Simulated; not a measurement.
**C3S7O: a relaxation**

The task: find the equilibrium cell of C3S7O.

Method: DFT PBEsol, scalar-relativistic, plane waves, PAW.

### Step 1. Starting point

The structure is triclinic, space group P-1 (No. 2). The conventional cell has a = 4.558 Å, b = 9.151 Å, c = 12.499 Å, α = 77.47°, β = 81.90°, γ = 88.56°. C (site symmetry 1) has 1 C at 1.37 Å as nearest neighbours. Around C (site symmetry 1) lie 1 O at 1.22 Å. S (site symmetry 1) has 1 C at 1.76 Å as nearest neighbours. S (site symmetry 1) is surrounded by 2 S at 2.06 to 2.07 Å. Around S (site symmetry 1) lie 2 S at 2.07 Å. Only part of the 11 independent sites is listed.

Structure file:

```
CELL_PARAMETERS angstrom
4.55796 0.00000 0.00000
0.22924 9.14851 0.00000
1.76054 2.66809 12.08358
ATOMIC_POSITIONS crystal
C 0.68116 0.35882 0.21070
C 0.31884 0.64118 0.78930
C 0.64138 0.28689 0.32015
C 0.35862 0.71311 0.67985
C 0.33195 0.53756 0.31334
C 0.66805 0.46243 0.68666
S 0.81379 0.11984 0.37934
S 0.18621 0.88016 0.62066
S 0.60128 0.95193 0.33288
S 0.39872 0.04807 0.66712
S 0.83526 0.93629 0.18158
S 0.16474 0.06371 0.81842
S 0.69133 0.12027 0.07419
S 0.30867 0.87973 0.92581
S 0.90947 0.30084 0.10164
S 0.09053 0.69916 0.89836
S 0.50325 0.53002 0.17673
S 0.49675 0.46998 0.82327
S 0.41497 0.37418 0.41163
S 0.58503 0.62582 0.58837
O 0.17286 0.63869 0.33600
O 0.82714 0.36131 0.66400
```

Source of the structure: the Materials Project (structure only).

### Step 2. Quick check of gap, pressure and forces

input.yaml reads:

```yaml
crystal:
  lattice:
    - [4.5579637212, 0.0, 0.0]
    - [0.2292371036, 9.1485073052, 0.0]
    - [1.7605381525, 2.6680923127, 12.0835772249]
  atoms:
    - { symbol: C, position: [0.681162, 0.358824, 0.210702] }
    - { symbol: C, position: [0.318838, 0.641176, 0.789298] }
    - { symbol: C, position: [0.641379, 0.286892, 0.320146] }
    - { symbol: C, position: [0.358621, 0.713108, 0.679854] }
    - { symbol: C, position: [0.331947, 0.537565, 0.313342] }
    - { symbol: C, position: [0.668053, 0.462435, 0.686658] }
    - { symbol: S, position: [0.813787, 0.119838, 0.37934] }
    - { symbol: S, position: [0.186213, 0.880162, 0.62066] }
    - { symbol: S, position: [0.601276, 0.951929, 0.332883] }
    - { symbol: S, position: [0.398724, 0.048071, 0.667117] }
    - { symbol: S, position: [0.835258, 0.936293, 0.181578] }
    - { symbol: S, position: [0.164742, 0.063707, 0.818422] }
    - { symbol: S, position: [0.691332, 0.12027, 0.074194] }
    - { symbol: S, position: [0.308668, 0.87973, 0.925806] }
    - { symbol: S, position: [0.909472, 0.300837, 0.101642] }
    - { symbol: S, position: [0.090528, 0.699163, 0.898358] }
    - { symbol: S, position: [0.503246, 0.530015, 0.176727] }
    - { symbol: S, position: [0.496754, 0.469985, 0.823273] }
    - { symbol: S, position: [0.414966, 0.374179, 0.411632] }
    - { symbol: S, position: [0.585034, 0.625821, 0.588368] }
    - { symbol: O, position: [0.17286, 0.638689, 0.335998] }
    - { symbol: O, position: [0.82714, 0.361311, 0.664002] }
basis:
  ecutwfc: 420
kpoints:
  mp_grid: { grid: [4, 2, 2] }
hamiltonian:
  xc: pbesol
scf:
  occupations: { method: gaussian, width: 0.1 }
output:
  forces: true
  stress: true
  eigenvalues: true
```

Launch:

```bash
$ dft run input.yaml --threads 4 --pin off --max-ram 9216MiB --backend cpu --events-out ev --progress --plain --runs-dir out
```

What it wrote (excerpt; [...] marks lines left out):

```text
[...]
SCF converged after 10 iterations
Free energy (F): -14984.696342 eV
[...]
E sigma→0 (E₀):  -14984.696342 eV
Fermi energy:    2.859206 eV
[...]
--- Forces (eV/Å), atoms counted from 1 ---
  atom   1  C     -0.02301491    -0.03127343     0.10324314
  atom   2  C      0.02301491     0.03127343    -0.10324314
  atom   3  C     -0.01829772     0.02007033    -0.09956622
  atom   4  C      0.01829772    -0.02007033     0.09956622
  atom   5  C     -0.31001122     0.45529864     0.12689847
  atom   6  C      0.31001122    -0.45529864    -0.12689847
  atom   7  S     -0.10347468     0.05385975    -0.08397798
  atom   8  S      0.10347468    -0.05385975     0.08397798
[...]
--- Stress (GPa, compression-positive) ---
       -0.666161       0.399157       0.146818
        0.399157      -1.411167      -0.145986
        0.146818      -0.145986      -1.053788
  P = ⅓ Tr σ = -1.0437 GPa (-10.437 kbar)
--- Band table (eV; the first three rows and the last of 12) ---
[...]
```

It took 10 s on 4 threads of Arm Neoverse V1, shared host; peak memory 1.4 GiB.

The probe gives pressure -1.0 GPa, largest force 0.77 eV/Å, gap on this mesh 1.91 eV. With stress or forces this large, a rough relaxation on a coarse mesh goes ahead of the careful one.

### Step 3. Rough relaxation on the coarse mesh

Edit input.yaml of step 2 so:

```diff
@@ -40 +40,6 @@
   eigenvalues: true
+relax:
+  adjacent_minimum: "off"
+  f_tol: 0.05
+  max_steps: 80
+  cell: { stress_tol: 0.5 }
```

Launch:

```bash
$ dft run input.yaml --threads 4 --pin off --max-ram 9216MiB --backend cpu --events-out ev --progress --plain --runs-dir out
```

What it wrote:

```text
Warning: RAYON_NUM_THREADS=4 ignored (pool sized by the plan → 4); use --threads N
Engine: dft, aarch64-unknown-linux-gnu
Pseudopotentials: kind: paw
Pseudopotential: C, paw, valence charge 4, recommended cutoff 420 eV (normal), C.paw
Pseudopotential: S, paw, valence charge 6, recommended cutoff 420 eV (normal), S.paw
Pseudopotential: O, paw, valence charge 6, recommended cutoff 420 eV (normal), O.paw
Functional definition: PBEsol
  exchange = pbesol_x
  correlation = pbesol_c
Crystal: 22 atoms, lattice volume = 503.868 Å³
Basis set: ecut = 420 eV, 9875 PW (Γ), exchange–correlation on 64×128×180 points (8 copies of the dense FFT grid, shifted against one another)
Bands: 82, of which v1, the nominal top of the filled ones, is band 60 counted from 1 (59 counted from 0)
Symmetry: 2 space group operations
Space group: P-1 (ITA 2), of the structure as read, at distance tolerance 8.0e-5 Å
k-points: 12 of 16
Non-local potential: C, projectors of the file, l = 0: 2, l = 1: 2, l = 2: 1
Non-local potential: S, projectors of the file, l = 0: 2, l = 1: 2, l = 2: 2
Non-local potential: O, projectors of the file, l = 0: 2, l = 1: 2, l = 2: 1
PAW form: soft (Blöchl's): semilocal exchange-correlation on the pseudo side does not see the compensation charge
PAW frozen core: C, regenerated for the run's functional, and the local potential with it (the file was generated under x = pbe(κ = 0.804, μ = 0.2195149727645171), c = pbe(β = 0.06672455060314922))
PAW frozen core: S, regenerated for the run's functional, and the local potential with it (the file was generated under x = pbe(κ = 0.804, μ = 0.2195149727645171), c = pbe(β = 0.06672455060314922))
PAW frozen core: O, regenerated for the run's functional, and the local potential with it (the file was generated under x = pbe(κ = 0.804, μ = 0.2195149727645171), c = pbe(β = 0.06672455060314922))
PAW one-centre angular grid: C, 110 points (default); XC on 64 Gauss nodes
PAW one-centre angular grid: S, 110 points (default); XC on 64 Gauss nodes
PAW one-centre angular grid: O, 110 points (default); XC on 64 Gauss nodes
Initial density: superposition of atomic densities (neutral atoms: chi_scale 0, normalization atom), corrected by the library's trained network
Initial wavefunctions: pseudopotential atomic-orbital guess
Functional: x = pbesol(κ = 0.804, μ = 0.12345679012345678), c = pbesol(β = 0.046)
SCF iter   1: F=—  HF=-14984.736199 eV  |F-HF|=—  |Δ(HF+E_count)|=         —  Δρ=5.61e-3  dr2=1.91e-1  ethr=1.77e-3  ⟨swp⟩=7.2  Hψ=4808  notcnv=0  defer=4
preconditioner: auto → Resta (q_TF=auto, 2.148 Å⁻¹)  ε∞=3.8  [insulator: Δε(μ)=1.923 eV  Ē_g=10.637 eV  σ=0.100 eV  W_gap=1.00  n_scr=88 (ndim 8)  ℏωp=17.8 eV  f_vac=0.109  D(μ)=0.00/eV (n_scr^D=0)  ε∞_Penn≈3.8]
SCF iter   2: F=—  HF=-14984.697779 eV  |F-HF|=—  |Δ(HF+E_count)|=   3.84e-2  Δρ=2.67e-3  dr2=3.43e-2  ethr=1.59e-4  ⟨swp⟩=2.0  Hψ=1859  notcnv=0  defer=7
SCF iter   3: F=—  HF=-14984.695959 eV  |F-HF|=—  |Δ(HF+E_count)|=   1.82e-3  Δρ=1.24e-3  dr2=8.92e-3  ethr=2.85e-5  ⟨swp⟩=2.0  Hψ=1499  notcnv=0  defer=7
SCF iter   4: F=—  HF=-14984.695553 eV  |F-HF|=—  |Δ(HF+E_count)|=   4.06e-4  Δρ=5.33e-4  dr2=1.44e-3  ethr=7.43e-6  ⟨swp⟩=2.0  Hψ=1499  notcnv=0  defer=7
SCF iter   5: F=—  HF=-14984.695663 eV  |F-HF|=—  |Δ(HF+E_count)|=   1.10e-4  Δρ=1.88e-4  dr2=1.96e-4  ethr=1.20e-6  ⟨swp⟩=2.0  Hψ=1499  notcnv=0  defer=7
SCF iter   6: F=—  HF=-14984.695845 eV  |F-HF|=—  |Δ(HF+E_count)|=   1.82e-4  Δρ=5.79e-5  dr2=2.87e-5  ethr=1.63e-7  ⟨swp⟩=2.0  Hψ=1228  notcnv=0  defer=7
SCF iter   7: F=—  HF=-14984.696337 eV  |F-HF|=—  |Δ(HF+E_count)|=   4.92e-4  Δρ=2.71e-5  dr2=7.29e-6  ethr=2.39e-8  ⟨swp⟩=2.0  Hψ=1560  notcnv=0  defer=95
SCF iter   8: F=—  HF=-14984.696341 eV  |F-HF|=—  |Δ(HF+E_count)|=   4.13e-6  Δρ=1.10e-5  dr2=9.31e-7  ethr=6.07e-9  ⟨swp⟩=2.0  Hψ=1356  notcnv=0  defer=95
SCF iter   9: F=—  HF=-14984.696342 eV  |F-HF|=—  |Δ(HF+E_count)|=   1.09e-6  Δρ=3.56e-6  dr2=1.01e-7  ethr=8.33e-11  ⟨swp⟩=10.6  Hψ=5523  notcnv=0
SCF iter  10: F=-14984.696342 eV  HF=-14984.696342 eV  |F-HF|=1.41e-8  |Δ(HF+E_count)|=   1.31e-7  Δρ=1.23e-6  dr2=1.35e-8  ethr=8.33e-11  ⟨swp⟩=4.0  Hψ=3048  notcnv=0
SCF 1 converged in 10 iterations: F = -14984.696342 eV  dr2 = 1.35e-8
relax step   1: F+E_penalty+E_count = -14984.69634237 eV  Δ(F+E_penalty+E_count) = +0.000e0 eV  max|allowed force component| = 6.028e-1 eV/Å  Δτ_max = 0.0000 Å  P = -1.044 GPa  Ω = 503.868 Å³  (10 SCF iters, dr2 threshold 1.00e-7 eV, accepted)
[... from here on, the SCF cycles and remarks between the steps are left out ...]
relax step   2: F+E_penalty+E_count = -14984.76480679 eV  Δ(F+E_penalty+E_count) = -6.846e-2 eV  max|allowed force component| = 1.278e-1 eV/Å  Δτ_max = 0.0713 Å  P = -0.341 GPa  Ω = 484.045 Å³  energy of the carried Pulay correction = +1.523e-2 eV  (8 SCF iters, dr2 threshold 2.20e-6 eV, accepted)
relax step   3: F+E_penalty+E_count = -14984.80057258 eV  Δ(F+E_penalty+E_count) = -3.577e-2 eV  max|allowed force component| = 2.753e-1 eV/Å  Δτ_max = 0.1004 Å  P = +0.422 GPa  Ω = 457.657 Å³  energy of the carried Pulay correction = +3.648e-2 eV  (8 SCF iters, dr2 threshold 1.02e-6 eV, accepted)
relax step   4: F+E_penalty+E_count = -14984.81078661 eV  Δ(F+E_penalty+E_count) = -1.021e-2 eV  max|allowed force component| = 1.415e-1 eV/Å  Δτ_max = 0.0712 Å  P = +0.182 GPa  Ω = 460.720 Å³  energy of the carried Pulay correction = +3.396e-2 eV  (7 SCF iters, dr2 threshold 2.20e-6 eV, accepted)
relax step   5: F+E_penalty+E_count = -14984.81142101 eV  Δ(F+E_penalty+E_count) = -6.344e-4 eV  max|allowed force component| = 8.131e-2 eV/Å  Δτ_max = 0.0313 Å  P = -0.077 GPa  Ω = 462.882 Å³  energy of the carried Pulay correction = +3.218e-2 eV  (7 SCF iters, dr2 threshold 1.25e-6 eV, accepted)
relax step   6: F+E_penalty+E_count = -14984.81685201 eV  Δ(F+E_penalty+E_count) = -5.431e-3 eV  max|allowed force component| = 2.317e-2 eV/Å  Δτ_max = 0.0160 Å  P = -0.018 GPa  Ω = 459.978 Å³  energy of the carried Pulay correction = +3.457e-2 eV  (6 SCF iters, dr2 threshold 4.13e-7 eV, accepted)
relax step   7: F+E_penalty+E_count = -14984.79531729 eV  Δ(F+E_penalty+E_count) = +2.153e-2 eV  max|allowed force component| = 2.234e-2 eV/Å  Δτ_max = 0.0000 Å  P = -0.096 GPa  Ω = 459.978 Å³  stress off target by 1.39e-1 GPa  SCF on the basis re-selected at this cell (its energy is not comparable with the rows above)  (5 SCF iters)
basis re-selected at this cell: Δ(F+E_penalty+E_count) = +2.153e-2 eV, ΔP = -0.078 GPa vs the last step (what re-selecting the basis moved, of the pressure what is left beyond the Pulay correction that the steps carried, after the strain that the cell walked since its last selection, with what the two solves' SCF thresholds leave and, on support functions, any second-order correction that the steps lacked; it is no measure of the basis error at this ecutwfc). The dense FFT grid was sized anew with the basis: this SCF ran on 30×64×80 points, the steps before it on 32×64×90, so part of this shift can come from that change (see relax.cell in the input reference). This SCF's stress stands 1.39e-1 GPa from its target on what of the cell is left free (relax.cell.stress_tol is 5.00e-1 GPa) and its largest allowed force component is 2.23e-2 eV/Å (relax.f_tol is 5.00e-2 eV/Å): within both
SCF converged after 5 iterations
Free energy (F): -14984.795317 eV
Harris-Foulkes:  -14984.795317 eV  (|F-HF|=1.06e-8)
Internal energy: -14984.795317 eV  (E = F + TS)
E sigma→0 (E₀):  -14984.795317 eV
Fermi energy:    3.594581 eV
--- Per-component energies (eV) ---
  E_band       = -511.954166
  E_kinetic    = 2367.052407
  E_local      = -5229.793058  (includes V_loc(G=0)·N_el)
  E_nonlocal   = 667.619678
  E_hartree    = 1804.953485
  E_xc         = -1762.156098
  E_vxc        = -1744.733154  (∫ρ·V_xc dr)
  E_paw        = -9054.701527  (= ΣΔE_a)
  E_vpaw       = -182.010369  (= ΣTr[D̂ρ^β])
  E_aug_tail   = 0.004943  (compensation charges beyond the density's cutoff)
  E_ewald      = -3778.839616
  E_core_change = 1.064469  (= ΣΔE_core)
  E_smearing   = -0.000000  (= −TS)
  E_closure    = -0.000000  (closes the sum)
  Σ components = -14984.795317   (vs F -14984.795317, Δ=0.00e0)
--- Forces (eV/Å), atoms counted from 1 ---
  atom   1  C      0.01012091    -0.00240544     0.02233692
  atom   2  C     -0.01012091     0.00240544    -0.02233692
  atom   3  C      0.00873815     0.01020829    -0.00887615
  atom   4  C     -0.00873815    -0.01020829     0.00887615
  atom   5  C      0.00003787     0.01259398     0.00351835
  atom   6  C     -0.00003787    -0.01259398    -0.00351835
  atom   7  S     -0.00318853    -0.00568838    -0.00474228
  atom   8  S      0.00318853     0.00568838     0.00474228
  atom   9  S      0.00949737    -0.00383467    -0.00829333
  atom  10  S     -0.00949737     0.00383467     0.00829333
  atom  11  S     -0.01348733     0.00924277    -0.00494940
  atom  12  S      0.01348733    -0.00924277     0.00494940
  atom  13  S      0.00762353    -0.01503210     0.01201065
  atom  14  S     -0.00762353     0.01503210    -0.01201065
  atom  15  S     -0.00184219    -0.01050446    -0.00828085
  atom  16  S      0.00184219     0.01050446     0.00828085
  atom  17  S     -0.00836449     0.00858545     0.00339142
  atom  18  S      0.00836449    -0.00858545    -0.00339142
  atom  19  S     -0.01186421     0.01117728    -0.00294839
  atom  20  S      0.01186421    -0.01117728     0.00294839
  atom  21  O      0.00779524    -0.01891449    -0.00649561
  atom  22  O     -0.00779524     0.01891449     0.00649561
  max |Σ_I F_I| component: 0.00e0 eV/Å
--- Stress (GPa, compression-positive) ---
       -0.118213      -0.042656      -0.003794
       -0.042656      -0.049177       0.001866
       -0.003794       0.001866      -0.120987
  P = ⅓ Tr σ = -0.0961 GPa (-0.961 kbar)
--- Band table (eV; the first three rows and the last of 12) ---
  k-point 0: bands = ["-18.6427", "-18.6329", "-14.6351", "-14.6043", "-13.1841", "-13.0888", "-12.7493", "-12.6111", "-11.4167", "-11.3764", "-11.2950", "-11.2507", "-9.1882", "-9.1016", "-8.9889", "-8.8710", "-6.7842", "-6.6203", "-6.0807", "-5.9646", "-5.6008", "-5.4554", "-3.4667", "-3.4643", "-3.2440", "-3.0657", "-2.9623", "-2.8209", "-2.7083", "-2.6557", "-2.2730", "-2.1600", "-2.1342", "-2.0110", "-1.9680", "-1.6574", "-1.4837", "-1.1915", "-1.0624", "-0.7734", "-0.7549", "-0.5238", "-0.4477", "-0.3437", "0.4874", "0.6211", "0.6577", "0.8804", "0.9002", "1.2842", "1.4415", "1.5574", "1.7121", "1.8320", "1.9596", "2.1124", "2.2273", "2.2649", "2.2985", "2.4162", "4.5206", "4.9114", "5.7528", "5.7591", "5.9452", "5.9911", "6.3121", "6.3578", "6.4024", "6.6693", "6.7061", "6.7250", "6.9856", "7.1788", "7.3027", "7.4549", "7.6792", "7.9199", "8.2624", "8.6507", "8.6573", "8.7144"]
[... 3 lines left out ...]
--- Relaxed structure (6 steps of the walk, 6 accepted, 1 SCFs on fresh bases) ---
  F+E_penalty+E_count = -14984.79531729 eV   max|allowed force component| = 2.234e-2 eV/Å   (the final SCF, on the basis selected at the relaxed cell)
  cell:  # Å, volume = 459.9776 Å³
    - [4.397571038836788, -0.09649567007867016, 0.002437557670508906]
    - [0.027489272150309718, 9.044444067755812, -0.055044639461026605]
    - [1.6485621897466431, 2.529020205935943, 11.549428336827598]
  atoms:
    - { symbol: C, position: [0.6785169579740642, 0.3520517392022098, 0.210140405692975] }
    - { symbol: C, position: [0.32148304202593553, 0.6479482607977903, 0.7898595943070251] }
    - { symbol: C, position: [0.6338732002055832, 0.28065714107075657, 0.3242220629192216] }
    - { symbol: C, position: [0.3661267997944168, 0.719342858929243, 0.6757779370807782] }
    - { symbol: C, position: [0.3328847263523057, 0.5316445735162956, 0.31628247608573895] }
    - { symbol: C, position: [0.6671152736476946, 0.4683554264837042, 0.6837175239142612] }
    - { symbol: S, position: [0.80935252069093, 0.11632578686933602, 0.3856110692193311] }
    - { symbol: S, position: [0.19064747930907014, 0.8836742131306637, 0.614388930780669] }
    - { symbol: S, position: [0.5837474080535796, 0.942892520138731, 0.33741390057445825] }
    - { symbol: S, position: [0.4162525919464204, 0.05710747986126863, 0.6625860994255416] }
    - { symbol: S, position: [0.8326334067781009, 0.92861170025844, 0.18063444839790893] }
    - { symbol: S, position: [0.16736659322189917, 0.07138829974156, 0.8193655516020911] }
    - { symbol: S, position: [0.6890510007084093, 0.11030845027283837, 0.06801910841706738] }
    - { symbol: S, position: [0.3109489992915905, 0.8896915497271614, 0.9319808915829325] }
    - { symbol: S, position: [0.9178675259891124, 0.2960839660462406, 0.09798036702498096] }
    - { symbol: S, position: [0.0821324740108873, 0.7039160339537593, 0.9020196329750191] }
    - { symbol: S, position: [0.5032578022454123, 0.5222298678930498, 0.17365087059486317] }
    - { symbol: S, position: [0.49674219775458767, 0.4777701321069501, 0.8263491294051368] }
    - { symbol: S, position: [0.405385517549057, 0.36776061737552407, 0.4193106195494901] }
    - { symbol: S, position: [0.5946144824509433, 0.632239382624476, 0.5806893804505099] }
    - { symbol: O, position: [0.18087752357337825, 0.6340572556140609, 0.33976012402918376] }
    - { symbol: O, position: [0.819122476426622, 0.36594274438593904, 0.6602398759708162] }
```

Wall time 85 s (4 threads of Arm Neoverse V1, shared host); peak memory 1.4 GiB.

Relaxation path:

```
step  E - E(step 1) (eV/cell)  largest force component (eV/Å)  pressure (GPa)  volume (Å³)
   1                   0.0000                          0.6028           -1.04       503.87
   2                  -0.0685                          0.1278           -0.34       484.05
   3                  -0.1042                          0.2753            0.42       457.66
   4                  -0.1144                          0.1415            0.18       460.72
   5                  -0.1151                          0.0813           -0.08       462.88
   6                  -0.1205                          0.0232           -0.02       459.98
   7                  -0.0990                          0.0223           -0.10       459.98
```

Step 1 is the start. Step 7 repeats the geometry before it on a plane-wave basis chosen anew for that cell, so its energy need not be comparable with the rows above.

|  | before | after | change |
| --- | --- | --- | --- |
| a (Å) | 4.558 | 4.399 | -3.5 % |
| b (Å) | 9.151 | 9.045 | -1.2 % |
| c (Å) | 12.499 | 11.937 | -4.5 % |
| α (°) | 77.47 | 78.09 | +0.8 % |
| β (°) | 81.90 | 82.30 | +0.5 % |
| γ (°) | 88.56 | 91.08 | +2.8 % |
| volume (Å³/atom) | 22.90 | 20.91 | -8.7 % |
| shortest distance (Å) | 1.218 | 1.210 | -0.7 % |
| space group (0.01 Å) | P-1 | P-1 | same |

Forces and stress were held to the start's 2 operations: a distortion of lower symmetry was not tested.

(Part 1 of 2 ends here.)
